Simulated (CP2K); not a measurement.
# CBr2F2 (dibromodifluoromethane): HF/cc-pVDZ

What is the energy change on altering one bond length of CBr2F2 (dibromodifluoromethane) at HF/cc-pVDZ? 

Program for the calculation: CP2K 2026.2.

2 further runs of the same task are left out: 2 that didn't finish.

**The experiment to reproduce.**

NIST CCCBDB quotes, for the gas: dipole moment 0.66 D.

The results are compared with them further down.

## (1) The structure to begin with

The species is CBr2F2 (5 atoms), meant as a singlet with charge 0. As SMILES, `FC(F)(Br)Br`. The coordinates come from a PBE0-D4/def2-TZVP relaxation.

Bond lengths: F1–C2 1.324 Å, C2–F3 1.324 Å, C2–Br4 1.933 Å, C2–Br5 1.933 Å. Angles: F1–C2–F3 108.1°, F1–C2–Br4 109.2°, F1–C2–Br5 109.2°, F3–C2–Br4 109.2°, F3–C2–Br5 109.2°, Br4–C2–Br5 111.7°.

## (2) The energy at HF/cc-pVDZ

The input, molecule.inp:

```
&GLOBAL
 PROJECT_NAME molecule
 RUN_TYPE ENERGY
 PRINT_LEVEL MEDIUM
&END GLOBAL

&FORCE_EVAL
 METHOD QS
 &DFT
  BASIS_SET_FILE_NAME ./cc_pvdz.basis
  POTENTIAL_FILE_NAME POTENTIAL
  CHARGE 0
  MULTIPLICITY 1
  ! Quickstep
  &QS
   METHOD GAPW
   EPS_DEFAULT 1.0E-10
  &END QS
  ! real-space grids
  &MGRID
   CUTOFF 280
   REL_CUTOFF 50
   NGRIDS 4
  &END MGRID
  ! isolated system
  &POISSON
   PERIODIC NONE
   POISSON_SOLVER MULTIPOLE
  &END POISSON
  ! self-consistent field
  &SCF
   SCF_GUESS ATOMIC
   EPS_SCF 1.0E-07
   MAX_SCF 80
   ADDED_MOS 10
   &DIAGONALIZATION
    ALGORITHM STANDARD
   &END DIAGONALIZATION
   &MIXING
    METHOD DIRECT_P_MIXING
    ALPHA 0.4
   &END MIXING
  &END SCF
  &XC
   &XC_FUNCTIONAL NONE
   &END XC_FUNCTIONAL
   ! exact exchange
   &HF
    FRACTION 1
    &SCREENING
     EPS_SCHWARZ 1.0E-10
     SCREEN_ON_INITIAL_P F
    &END SCREENING
    &INTERACTION_POTENTIAL
     POTENTIAL_TYPE COULOMB
    &END INTERACTION_POTENTIAL
    &MEMORY
     MAX_MEMORY 1050
    &END MEMORY
   &END HF
  &END XC
  ! extra output
  &PRINT
   &MOMENTS
    PERIODIC F
    REFERENCE COM
    MAX_MOMENT 1
   &END MOMENTS
   &MO ON
    ENERGIES T
    OCCUPATION_NUMBERS T
    NDIGITS 6
    &EACH
     QS_SCF 0
    &END EACH
    ADD_LAST NUMERIC
   &END MO
   &LOWDIN ON
   &END LOWDIN
   &HIRSHFELD OFF
   &END HIRSHFELD
  &END PRINT
 &END DFT
 ! atoms, cell and kinds
 &SUBSYS
  &CELL
   ABC [angstrom] 8.9 9.7 9.6
   PERIODIC NONE
  &END CELL
  &COORD
   F     -0.970400    -0.113400     0.986300
   C      0.004800    -0.087600     0.090900
   F      0.914800    -0.981400     0.446600
   Br    -0.709300    -0.561200    -1.642100
   Br     0.810000     1.669900     0.077000
  &END COORD
  &TOPOLOGY
   &CENTER_COORDINATES
   &END CENTER_COORDINATES
  &END TOPOLOGY
  &KIND F
   BASIS_SET cc-pVDZ
   POTENTIAL ALL
   LEBEDEV_GRID 194
   RADIAL_GRID 100
  &END KIND
  &KIND C
   BASIS_SET cc-pVDZ
   POTENTIAL ALL
   LEBEDEV_GRID 194
   RADIAL_GRID 100
  &END KIND
  &KIND Br
   BASIS_SET cc-pVDZ
   POTENTIAL ALL
   LEBEDEV_GRID 194
   RADIAL_GRID 100
  &END KIND
 &END SUBSYS
&END FORCE_EVAL
```

Command:

```console
$ OMP_NUM_THREADS=1 cp2k.psmp -i molecule.inp -o molecule.out
```

Log:

```text
CP2K| version string:                                       CP2K version 2026.2
[...]
 GLOBAL| Method name                                                        CP2K
[...]
 GLOBAL| Run type                                                         ENERGY
[...]
 DFT| Spin restricted Kohn-Sham (RKS) calculation                            RKS
 DFT| Multiplicity                                                             1
[...]
 DFT| Charge                                                                   0
[...]
 QS| Method:                                                                GAPW
[...]
 QS| Density cutoff [a.u.]:                                                140.0
[...]
 QS| Relative density cutoff [a.u.]:                                        25.0
[...]
                             - Atoms:                                          5
[...]
                             - Spherical basis functions:                     96
[...]
 Number of electrons:                                                         94
[...]
     1 P_Mix/Diag. 0.40E+00   60.8     0.83807700     -5382.3211813956 -5.38E+03
[...]
    17 DIIS/Diag.  0.88E-07    0.4     0.00000007     -5381.4954206159 -4.55E-12
  *** SCF run converged in    17 steps ***
[...]
  Overlap energy of the core charge distribution:               0.00000028987131
  Self energy of the core charge distribution:              -1620.50400568065083
  Core Hamiltonian energy:                                  -4167.52892189684735
  Hartree energy:                                             193.78876955751201
  Exchange-correlation energy:                                  0.00000000000000
  Hartree-Fock Exchange energy:                              -204.57131800215853
[...]
                     Mulliken Population Analysis
 #  Atom  Element  Kind  Atomic population                           Net charge
       1     F        1          9.218476                             -0.218476
       2     C        2          5.589652                              0.410348
       3     F        1          9.218709                             -0.218709
       4     Br       3         34.986922                              0.013078
       5     Br       3         34.986241                              0.013759
 # Total charge                             94.000000                  0.000000
[...]
  Dipole moment [Debye]
    X=  0.2958180E-01 Y=  0.4137645E+00 Z= -0.5508079E+00  Total=      0.6895401
 ENERGY| Total FORCE_EVAL ( QS ) energy [hartree]          -5381.495420615944568
[...]
```

Run time: 68 s. Hardware: 1 thread of Arm Neoverse V1, shared host; peak memory 0.49 GiB.

## (3) The distorted shape

The input, gas.inp:

```
&FORCE_EVAL
  METHOD QUICKSTEP
  &DFT
    BASIS_SET_FILE_NAME ./cc_pvdz.basis
    POTENTIAL_FILE_NAME POTENTIAL
    CHARGE 0
    MULTIPLICITY 1
    # Quickstep
    &QS
      METHOD GAPW
      EPS_DEFAULT 1.0E-10
    &END QS
    # plane-wave cutoff in Ry
    &MGRID
      CUTOFF 280
      REL_CUTOFF 50
      NGRIDS 4
    &END MGRID
    # isolated system
    &POISSON
      PERIODIC NONE
      POISSON_SOLVER MULTIPOLE
    &END POISSON
    &SCF
      SCF_GUESS ATOMIC
      EPS_SCF 1.0E-07
      MAX_SCF 100
      ADDED_MOS 10
      &DIAGONALIZATION
        ALGORITHM STANDARD
      &END DIAGONALIZATION
      &MIXING
        METHOD DIRECT_P_MIXING
        ALPHA 0.4
      &END MIXING
    &END SCF
    # exchange and correlation
    &XC
      &XC_FUNCTIONAL NONE
      &END XC_FUNCTIONAL
      # exact exchange
      &HF
        FRACTION 1
        &SCREENING
          EPS_SCHWARZ 1.0E-10
          SCREEN_ON_INITIAL_P F
        &END SCREENING
        &INTERACTION_POTENTIAL
          POTENTIAL_TYPE COULOMB
        &END INTERACTION_POTENTIAL
        &MEMORY
          MAX_MEMORY 1050
        &END MEMORY
      &END HF
    &END XC
    # extra output
    &PRINT
      &MOMENTS
        PERIODIC F
        REFERENCE COM
        MAX_MOMENT 1
      &END MOMENTS
      &MO ON
        ENERGIES T
        OCCUPATION_NUMBERS T
        NDIGITS 6
        &EACH
          QS_SCF 0
        &END EACH
        ADD_LAST NUMERIC
      &END MO
      &LOWDIN ON
      &END LOWDIN
      &HIRSHFELD OFF
      &END HIRSHFELD
    &END PRINT
  &END DFT
  &SUBSYS
    &CELL
      ABC [angstrom] 9 10.2 9.6
      PERIODIC NONE
    &END CELL
    &COORD
      F      3.489018     4.378720     6.114200
      C      4.464218     4.404519     5.218800
      F      5.374218     3.510719     5.574500
      Br     3.750118     3.930920     3.485800
      Br     5.510982     6.689280     5.200730
    &END COORD
    &KIND F
      BASIS_SET cc-pVDZ
      POTENTIAL ALL
      LEBEDEV_GRID 194
      RADIAL_GRID 100
    &END KIND
    &KIND C
      BASIS_SET cc-pVDZ
      POTENTIAL ALL
      LEBEDEV_GRID 194
      RADIAL_GRID 100
    &END KIND
    &KIND Br
      BASIS_SET cc-pVDZ
      POTENTIAL ALL
      LEBEDEV_GRID 194
      RADIAL_GRID 100
    &END KIND
  &END SUBSYS
&END FORCE_EVAL

&GLOBAL
  PROJECT_NAME gas
  RUN_TYPE ENERGY
  PRINT_LEVEL MEDIUM
&END GLOBAL
```

Command:

```console
$ OMP_NUM_THREADS=1 cp2k.psmp gas.inp > gas.out
```

Log:

```text
CP2K| version string:                                       CP2K version 2026.2
[...]
 GLOBAL| Method name                                                        CP2K
[...]
 GLOBAL| Run type                                                         ENERGY
[...]
 DFT| Spin restricted Kohn-Sham (RKS) calculation                            RKS
 DFT| Multiplicity                                                             1
[...]
 DFT| Charge                                                                   0
[...]
 QS| Method:                                                                GAPW
[...]
 QS| Density cutoff [a.u.]:                                                140.0
[...]
 QS| Relative density cutoff [a.u.]:                                        25.0
[...]
                             - Atoms:                                          5
[...]
                             - Spherical basis functions:                     96
[...]
 Number of electrons:                                                         94
[...]
     1 P_Mix/Diag. 0.40E+00   58.5     0.83960604     -5381.8782641184 -5.38E+03
[...]
    23 DIIS/Diag.  0.35E-07    0.3     0.00000007     -5381.4364742775 -1.82E-12
  *** SCF run converged in    23 steps ***
[...]
  Overlap energy of the core charge distribution:               0.00000017095209
  Self energy of the core charge distribution:              -1620.50400568065083
  Core Hamiltonian energy:                                  -4167.86549166541408
  Hartree energy:                                             194.21979245055948
  Exchange-correlation energy:                                  0.00000000000000
  Hartree-Fock Exchange energy:                              -204.38535636197733
[...]
                     Mulliken Population Analysis
 #  Atom  Element  Kind  Atomic population                           Net charge
       1     F        1          9.181689                             -0.181689
       2     C        2          5.545069                              0.454931
       3     F        1          9.181999                             -0.181999
       4     Br       3         34.917855                              0.082145
       5     Br       3         35.173388                             -0.173388
 # Total charge                             94.000000                  0.000000
[...]
  Dipole moment [Debye]
    X= -0.9865236E+00 Y= -0.1527552E+01 Z= -0.9591359E+00  Total=      2.0558664
 ENERGY| Total FORCE_EVAL ( QS ) energy [hartree]          -5381.436474277501475
[...]
```

It took 68 s on 1 thread of Arm Neoverse V1, shared host; peak memory 0.53 GiB.

## (4) Summary of results

At HF/cc-pVDZ:

| quantity | value |
| --- | --- |
| first shape: total energy | -5381.49542 Eh |
| first shape: dipole moment | 0.69 D |
| first shape: HOMO energy | -11.55 eV |
| first shape: LUMO energy | 2.35 eV |
| first shape: HOMO–LUMO gap | 13.90 eV |
| distorted shape: total energy | -5381.43647 Eh |
| distorted shape: dipole moment | 2.06 D |
| distorted shape: HOMO energy | -11.29 eV |
| distorted shape: LUMO energy | -0.75 eV |
| distorted shape: HOMO–LUMO gap | 10.54 eV |
| energy change with the C2–Br5 bond stretched from 1.933 to 2.513 Å | 1.604 eV |

**Reading.** With the C2–Br5 bond stretched from 1.933 to 2.513 Å the energy rises by 1.60 eV (37 kcal/mol). The first shape isn't relaxed at this level, so the change isn't measured from a minimum. The measured dipole moment is 0.66 D (NIST CCCBDB); the computed value is 0.03 D (4 %) too high.
